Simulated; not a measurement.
# CH2Ga (doublet): PBE, r2SCAN, PBE0, B3LYP, r2SCANh over vertical spin and charge gaps and displaced geometries, cc-pVDZ, part 2 of 3

Gaussian basis; cc-pVDZ, all electrons in the functionals. The steps go on from the part before.

### 12 r2SCAN, displaced geometry v1

Contents of in.yaml:

```yaml
crystal:
  periodic: [false, false, false]
  atoms:
    - {symbol: C, position_ang: [0.000796, 0.013156, 1.672686]}
    - {symbol: Ga, position_ang: [-0.000037, -0.002987, -0.353370]}
    - {symbol: H, position_ang: [0.047927, -0.843386, 2.241117]}
    - {symbol: H, position_ang: [-0.054850, 0.893219, 2.270920]}
basis:
  gaussian: {orbitals: cc-pVDZ}
magnetization: {spin_polarized: true, initial_magnetization: 1}
hamiltonian: {xc: {name: r2SCAN}}
output: {forces: true}
```

Started as:

```bash
$ dft run in.yaml --threads 1 --pin off --events-out ev --progress --plain --max-ram 2393MiB
```

Output:

```text
Functional definition: r2SCAN
  name "r2SCAN"
  cite "Furness, Kaplan, Ning, Perdew & Sun, J. Phys. Chem. Lett. 11, 8208 (2020) doi:10.1021/acs.jpclett.0c02405"
  cite "Furness, Kaplan, Ning, Perdew & Sun, J. Phys. Chem. Lett. 11, 9248 (2020) doi:10.1021/acs.jpclett.0c03077"
  parent r2scan
  parameter k0 = 0.174
  parameter k1 = 0.065
  parameter a1 = 4.9479
  exchange = r2scan_x(k0 = k0, k1 = k1, a1 = a1)
  correlation = r2scan_c
674 factors; their error is unknown
mean field evaluation 1: about -53427.4507 eV, gradient 4.7e1 eV
mean field evaluation 2: about -53303.8937 eV, gradient 9.6e1 eV
mean field evaluation 4: about -53439.4172 eV, gradient 1.9e1 eV
mean field evaluation 8: about -53443.2428 eV, gradient 7.9e-2 eV
mean field evaluation 16: about -53443.2279 eV, gradient 6.3e-4 eV
mean field evaluation 32: about -53443.0380 eV, gradient 1.6e0 eV
mean field -53443.22787693 eV, -1964.0023993564 hartree, gradient 5.4e-5 eV, S^2 0.755993; 5 other end points of the search recorded, 0 dependent functions left out
the calculation of the forces begins
reference -53443.22788792 eV, -1964.0023997601 hartree; 20, 19 occupied and 31, 32 virtual orbitals, 674 factors
Total energy: -53443.22788792 eV, -1964.0023997601 hartree
Atom 0 at     0.000796     0.013156     1.672686 Å, force    -0.070910     1.382632    -2.668810 eV/Å
Atom 1 at    -0.000037    -0.002987    -0.353370 Å, force     0.000079     0.018680     0.077664 eV/Å
Atom 2 at     0.047927    -0.843386     2.241117 Å, force     0.142940    -2.567290     1.772864 eV/Å
Atom 3 at    -0.054850     0.893219     2.270920 Å, force    -0.072110     1.165977     0.818282 eV/Å
Dipole moment:    -0.000301    -0.000260     0.197867 e Å
```

Run time: 11 s. Hardware: 1 thread of Arm Neoverse N1, shared host.

From the report: ⟨S²⟩ of the determinant 0.756 (pure doublet: 0.75).

From charge 0, doublet: +13.0 kJ/mol.

### 13 r2SCAN, displaced geometry v2

Contents of in.yaml:

```yaml
crystal:
  periodic: [false, false, false]
  atoms:
    - {symbol: C, position_ang: [0.138385, -0.005727, 1.652512]}
    - {symbol: Ga, position_ang: [-0.026489, 0.002647, -0.350797]}
    - {symbol: H, position_ang: [0.050131, -0.929486, 2.278123]}
    - {symbol: H, position_ang: [0.133240, 0.814663, 2.296337]}
basis:
  gaussian: {orbitals: cc-pVDZ}
magnetization: {spin_polarized: true, initial_magnetization: 1}
hamiltonian: {xc: {name: r2SCAN}}
```

Same command.

Output, cut to the lines that bear on the results:

```text
Functional definition: r2SCAN
  name "r2SCAN"
  cite "Furness, Kaplan, Ning, Perdew & Sun, J. Phys. Chem. Lett. 11, 8208 (2020) doi:10.1021/acs.jpclett.0c02405"
  cite "Furness, Kaplan, Ning, Perdew & Sun, J. Phys. Chem. Lett. 11, 9248 (2020) doi:10.1021/acs.jpclett.0c03077"
  parent r2scan
[...]
674 factors; their error is unknown
[...]
mean field -53443.28445761 eV, -1964.0044786580 hartree, gradient 6.6e-5 eV, S^2 0.758712; 5 other end points of the search recorded, 0 dependent functions left out
reference -53443.28446864 eV, -1964.0044790634 hartree; 20, 19 occupied and 31, 32 virtual orbitals, 674 factors
Total energy: -53443.28446864 eV, -1964.0044790634 hartree
```

Run time: 11 s. Hardware: 1 thread of Arm Neoverse N1, shared host.

From the report: ⟨S²⟩ of the determinant 0.759 (pure doublet: 0.75).

From charge 0, doublet: +7.6 kJ/mol.

### 14 PBE0, charge 0, doublet

Contents of in.yaml:

```yaml
crystal:
  periodic: [false, false, false]
  atoms:
    - {symbol: C, position_ang: [0.000000, 0.000000, 1.662466]}
    - {symbol: Ga, position_ang: [0.000000, 0.000000, -0.352437]}
    - {symbol: H, position_ang: [0.000000, -0.899709, 2.284663]}
    - {symbol: H, position_ang: [0.000000, 0.899710, 2.284663]}
basis:
  gaussian: {orbitals: cc-pVDZ}
magnetization: {spin_polarized: true, initial_magnetization: 1}
hamiltonian: {xc: {name: PBE0}}
output: {orbitals: {seedname: orbitals}}
```

Same command.

Output, cut to the lines that bear on the results:

```text
Functional definition: PBE0
  name "PBE0"
  cite "Adamo & Barone, J. Chem. Phys. 110, 6158 (1999) doi:10.1063/1.478522"
  cite "Perdew, Burke & Ernzerhof, Phys. Rev. Lett. 77, 3865 (1996) doi:10.1103/PhysRevLett.77.3865"
  parent pbe
[...]
543 factors; integrals over basis functions are off by at most 1.2e-3 eV
[...]
mean field -53436.19154888 eV, -1963.7438190699 hartree, gradient 1.3e-5 eV, S^2 0.754375; 4 other end points of the search recorded, 0 dependent functions left out
reference -53436.19157130 eV, -1963.7438198937 hartree; 20, 19 occupied and 31, 32 virtual orbitals, 543 factors
Total energy: -53436.19157130 eV, -1963.7438198937 hartree
```

Run time: 8.5 s. Hardware: 1 thread of Arm Neoverse N1, shared host.

From the report: ⟨S²⟩ of the determinant 0.754 (pure doublet: 0.75).

### 15 PBE0, charge 0, quartet

in.yaml, as its differences from that of step 14:

```diff
@@ -9,3 +9,3 @@
   gaussian: {orbitals: cc-pVDZ}
-magnetization: {spin_polarized: true, initial_magnetization: 1}
+magnetization: {spin_polarized: true, initial_magnetization: 3}
 hamiltonian: {xc: {name: PBE0}}
```

The command is unchanged.

Output, cut to the lines that bear on the results:

```text
Functional definition: PBE0
  name "PBE0"
  cite "Adamo & Barone, J. Chem. Phys. 110, 6158 (1999) doi:10.1063/1.478522"
  cite "Perdew, Burke & Ernzerhof, Phys. Rev. Lett. 77, 3865 (1996) doi:10.1103/PhysRevLett.77.3865"
  parent pbe
[...]
543 factors; integrals over basis functions are off by at most 1.2e-3 eV
[...]
mean field -53433.96664944 eV, -1963.6620555233 hartree, gradient 1.5e-5 eV, S^2 3.757416; 1 other end points of the search recorded, 0 dependent functions left out
reference -53433.96667500 eV, -1963.6620564629 hartree; 21, 18 occupied and 30, 33 virtual orbitals, 543 factors
Total energy: -53433.96667500 eV, -1963.6620564629 hartree
```

Run time: 3.7 s. Hardware: 1 thread of Arm Neoverse N1, shared host.

From the report: ⟨S²⟩ of the determinant 3.757 (pure quartet: 3.75).

From charge 0, doublet: +214.7 kJ/mol.

Orbitals, density, ELF and potential are computed afterwards from the orbital file.

Frontier orbitals at PBE0/cc-pVDZ (alpha spin), with the share of their density that lies nearest to each atom:

```csv
orbital,energy (eV),lies on
HOMO-1,-7.61,"C1 70 %; H3, H4 about 10 % each; Ga2 10 %"
HOMO,-3.77,Ga2 89 %
LUMO,-1.48,Ga2 86 %; C1 10 %
```

ELF in a plane through or near 4 of the atoms.

Ten even steps from ' ' (0.00) to '@' (1.00):
```
                                                        
              ......                                    
        ::--++****++--..                                
      ::++**##%%##**==..                                
    ::**##%%@@@@@@##++::      --####++::                
    --##%%@@@@@@%%%%++::    --##@@@@@@**..              
  ..--##%%%%%%****++++--..::##@@@@@@@@%%==              
  ..--####**++------------++%%@@@@@@@@%%==              
    ::++==--..--==--..--##**##@@@@@@%%==..              
    ::==--::::####**..--%%--..--##**--..                
    ::==--::::####**..--%%--..--##**--..                
    ::++==--..--==--..--##**##%%@@@@%%==..              
  ..--####**++------------++%%@@@@@@@@%%==              
  ..--##%%%%%%****++++--..::##@@@@@@@@%%==              
    --##%%@@@@@@%%%%++::    --##@@@@@@**..              
    ::**##%%@@@@%%##++::      --####++::                
      ::++**##%%##**==..                                
        ::--++****++--..                                
              ......                                    
                                                        
```
The map spans 8.8 Å across and 7.0 Å up, centred on the molecule. Atoms in the plane (x, y in Å): C1 (0.2, 0.0), Ga2 (-1.8, 0.0), H3 (0.8, -0.9), H4 (0.8, 0.9).

On the surface of density 0.002 e/bohr³ the electrostatic potential runs from -0.74 to 1.84 V.

The spin density lies nearest to Ga2 56 %; C1 34 %.

### 16 PBE0, charge 1, singlet

in.yaml, as its differences from that of step 15:

```diff
@@ -9,3 +9,4 @@
   gaussian: {orbitals: cc-pVDZ}
-magnetization: {spin_polarized: true, initial_magnetization: 3}
+total_charge: 1
+magnetization: {spin_polarized: true, initial_magnetization: 0}
 hamiltonian: {xc: {name: PBE0}}
```

Launched as before.

Output, cut to the lines that bear on the results:

```text
Functional definition: PBE0
  name "PBE0"
  cite "Adamo & Barone, J. Chem. Phys. 110, 6158 (1999) doi:10.1063/1.478522"
  cite "Perdew, Burke & Ernzerhof, Phys. Rev. Lett. 77, 3865 (1996) doi:10.1103/PhysRevLett.77.3865"
  parent pbe
[...]
543 factors; integrals over basis functions are off by at most 1.2e-3 eV
[...]
mean field -53427.80086180 eV, -1963.4354670070 hartree, gradient 1.1e-6 eV, S^2 1.008086; 7 other end points of the search recorded, 0 dependent functions left out
reference -53427.80088558 eV, -1963.4354678810 hartree; 19, 19 occupied and 32, 32 virtual orbitals, 543 factors
Total energy: -53427.80088558 eV, -1963.4354678810 hartree
```

Wall time 17 s (1 thread of Arm Neoverse N1, shared host).

From the report: ⟨S²⟩ of the determinant 1.008 (pure singlet: 0.00). The determinant is far from a pure spin state, so its energy mixes those of several spin states (harmless only where they are near-degenerate, as at dissociation).

From charge 0, doublet: +809.6 kJ/mol.

### 17 PBE0, charge 1, triplet

in.yaml, as its differences from that of step 16:

```diff
@@ -10,4 +10,4 @@
 total_charge: 1
-magnetization: {spin_polarized: true, initial_magnetization: 0}
+magnetization: {spin_polarized: true, initial_magnetization: 2}
 hamiltonian: {xc: {name: PBE0}}
-output: {orbitals: {seedname: orbitals}}
+output: {forces: true, orbitals: {seedname: orbitals}}
```

Launched as before.

Output:

```text
Functional definition: PBE0
  name "PBE0"
  cite "Adamo & Barone, J. Chem. Phys. 110, 6158 (1999) doi:10.1063/1.478522"
  cite "Perdew, Burke & Ernzerhof, Phys. Rev. Lett. 77, 3865 (1996) doi:10.1103/PhysRevLett.77.3865"
  parent pbe
  parameter a = 0.25
  parameter kappa = 0.804
  parameter beta = 0.06672455060314922
  exchange = (1 - a)*pbe_x(kappa = kappa, mu = beta*pi^2/3) + a*exact_x
  correlation = pbe_c(beta = beta)
543 factors; integrals over basis functions are off by at most 1.2e-3 eV
mean field evaluation 1: about -53416.9962 eV, gradient 4.1e1 eV
mean field evaluation 2: about -53388.3202 eV, gradient 6.7e1 eV
mean field evaluation 4: about -53427.9709 eV, gradient 2.4e0 eV
mean field evaluation 8: about -53428.0791 eV, gradient 2.6e-1 eV
mean field evaluation 16: about -53428.0807 eV, gradient 2.3e-4 eV
mean field -53428.08065481 eV, -1963.4457492107 hartree, gradient 2.4e-5 eV, S^2 2.011691; 0 other end points of the search recorded, 0 dependent functions left out
the calculation of the forces begins
reference -53428.08067947 eV, -1963.4457501167 hartree; 20, 18 occupied and 31, 33 virtual orbitals, 543 factors
Total energy: -53428.08067947 eV, -1963.4457501167 hartree
Atom 0 at     0.000000     0.000000     1.662466 Å, force     0.000000     0.000000     0.395035 eV/Å
Atom 1 at     0.000000     0.000000    -0.352437 Å, force    -0.000000    -0.000000     0.609659 eV/Å
Atom 2 at     0.000000    -0.899709     2.284663 Å, force    -0.000000    -0.660472    -0.502347 eV/Å
Atom 3 at     0.000000     0.899710     2.284663 Å, force    -0.000000     0.660472    -0.502347 eV/Å
Dipole moment:    -0.000000     0.000000     0.058316 e Å
```

It took 3.6 s on 1 thread of Arm Neoverse N1, shared host.

From the report: ⟨S²⟩ of the determinant 2.012 (pure triplet: 2.00).

From charge 0, doublet: +782.6 kJ/mol.

Orbitals, density, ELF and potential are computed afterwards from the orbital file.

Frontier orbitals at PBE0/cc-pVDZ (alpha spin), with the share of their density that lies nearest to each atom:

```csv
orbital,energy (eV),lies on
HOMO-1,-14.15,Ga2 66 %; C1 25 %
HOMO,-13.56,"C1 70 %; Ga2 12 %; H3, H4 about 9 % each"
LUMO,-7.93,Ga2 90 %
```

ELF in a plane through or near 4 of the atoms.

Values, 10 rows by 14 columns:
```
0.00 0.00 0.00 0.00 0.00 0.00 0.00 0.00 0.00 0.00 0.00 0.00 0.00 0.00
0.00 0.00 0.00 0.00 0.00 0.00 0.00 0.00 0.00 0.00 0.00 0.00 0.00 0.00
0.00 0.00 0.08 0.23 0.08 0.02 0.02 0.23 0.83 0.47 0.01 0.00 0.00 0.00
0.00 0.22 0.90 0.49 0.20 0.20 0.19 0.86 1.00 0.97 0.33 0.00 0.00 0.00
0.02 0.82 0.69 0.21 0.50 0.16 0.72 0.75 0.98 0.82 0.10 0.00 0.00 0.00
0.02 0.89 0.63 0.26 0.71 0.20 0.80 0.14 0.79 0.36 0.03 0.00 0.00 0.00
0.00 0.51 0.85 0.35 0.19 0.23 0.41 0.89 1.00 0.97 0.34 0.00 0.00 0.00
0.00 0.02 0.49 0.59 0.20 0.07 0.05 0.58 0.97 0.89 0.08 0.00 0.00 0.00
0.00 0.00 0.00 0.01 0.01 0.00 0.00 0.01 0.06 0.01 0.00 0.00 0.00 0.00
0.00 0.00 0.00 0.00 0.00 0.00 0.00 0.00 0.00 0.00 0.00 0.00 0.00 0.00
```
The map spans 8.8 Å across and 7.0 Å up, centred on the molecule. Atoms in the plane (x, y in Å): C1 (0.2, 0.0), Ga2 (-1.8, 0.0), H3 (0.8, -0.9), H4 (0.8, 0.9).

log10 of the density (e/Å³) in the same plane.

Ten even steps from '0' (-4.0) to '9' (1.7):
```
0000000000000000000000000000
0000000000000000000000000000
0000000000000001100000000000
0000111111111122221100000000
0011222222222333333210000000
0112333333333444444320000000
1123344555444556655431000000
1223455665555666765431000000
1234556787666677765432000000
1234567999766787665431000000
1234567999766787665431000000
1234556887666677765432000000
1223455565555666765431000000
1123344555444556655431000000
0112233333333444444320000000
0011222222222333333210000000
0000111111111122211100000000
0000000000000011100000000000
0000000000000000000000000000
0000000000000000000000000000
```
The map spans 8.8 Å across and 7.0 Å up, centred on the molecule. Atoms in the plane (x, y in Å): C1 (0.2, 0.0), Ga2 (-1.8, 0.0), H3 (0.8, -0.9), H4 (0.8, 0.9).

On the surface of density 0.002 e/bohr³ the electrostatic potential runs from 4.96 to 8.16 V.

The spin density lies nearest to C1 52 %; Ga2 36 %.

### 18 PBE0, displaced geometry v1

Contents of in.yaml:

```yaml
crystal:
  periodic: [false, false, false]
  atoms:
    - {symbol: C, position_ang: [0.000796, 0.013156, 1.672686]}
    - {symbol: Ga, position_ang: [-0.000037, -0.002987, -0.353370]}
    - {symbol: H, position_ang: [0.047927, -0.843386, 2.241117]}
    - {symbol: H, position_ang: [-0.054850, 0.893219, 2.270920]}
basis:
  gaussian: {orbitals: cc-pVDZ}
magnetization: {spin_polarized: true, initial_magnetization: 1}
hamiltonian: {xc: {name: PBE0}}
output: {forces: true, orbitals: {seedname: orbitals}}
```

Same command.

Output:

```text
Functional definition: PBE0
  name "PBE0"
  cite "Adamo & Barone, J. Chem. Phys. 110, 6158 (1999) doi:10.1063/1.478522"
  cite "Perdew, Burke & Ernzerhof, Phys. Rev. Lett. 77, 3865 (1996) doi:10.1103/PhysRevLett.77.3865"
  parent pbe
  parameter a = 0.25
  parameter kappa = 0.804
  parameter beta = 0.06672455060314922
  exchange = (1 - a)*pbe_x(kappa = kappa, mu = beta*pi^2/3) + a*exact_x
  correlation = pbe_c(beta = beta)
542 factors; integrals over basis functions are off by at most 1.1e-3 eV
mean field evaluation 1: about -53422.9781 eV, gradient 4.2e1 eV
mean field evaluation 2: about -53334.9053 eV, gradient 9.3e1 eV
mean field evaluation 4: about -53434.2996 eV, gradient 7.5e0 eV
mean field evaluation 8: about -53434.9115 eV, gradient 2.4e0 eV
mean field evaluation 16: about -53436.0588 eV, gradient 4.3e-2 eV
mean field -53436.05890802 eV, -1963.7389446082 hartree, gradient 1.4e-5 eV, S^2 0.754202; 4 other end points of the search recorded, 0 dependent functions left out
the calculation of the forces begins
reference -53436.05893052 eV, -1963.7389454351 hartree; 20, 19 occupied and 31, 32 virtual orbitals, 542 factors
Total energy: -53436.05893052 eV, -1963.7389454351 hartree
Atom 0 at     0.000796     0.013156     1.672686 Å, force    -0.072662     1.389868    -2.583673 eV/Å
Atom 1 at    -0.000037    -0.002987    -0.353370 Å, force     0.000274     0.018927     0.031662 eV/Å
Atom 2 at     0.047927    -0.843386     2.241117 Å, force     0.143778    -2.572188     1.756241 eV/Å
Atom 3 at    -0.054850     0.893219     2.270920 Å, force    -0.071390     1.163393     0.795770 eV/Å
Dipole moment:    -0.000434    -0.000292     0.182680 e Å
```

Run time: 5.5 s. Hardware: 1 thread of Arm Neoverse N1, shared host.

From the report: ⟨S²⟩ of the determinant 0.754 (pure doublet: 0.75).

From charge 0, doublet: +12.8 kJ/mol.

(Part 2 of 3 ends here.)
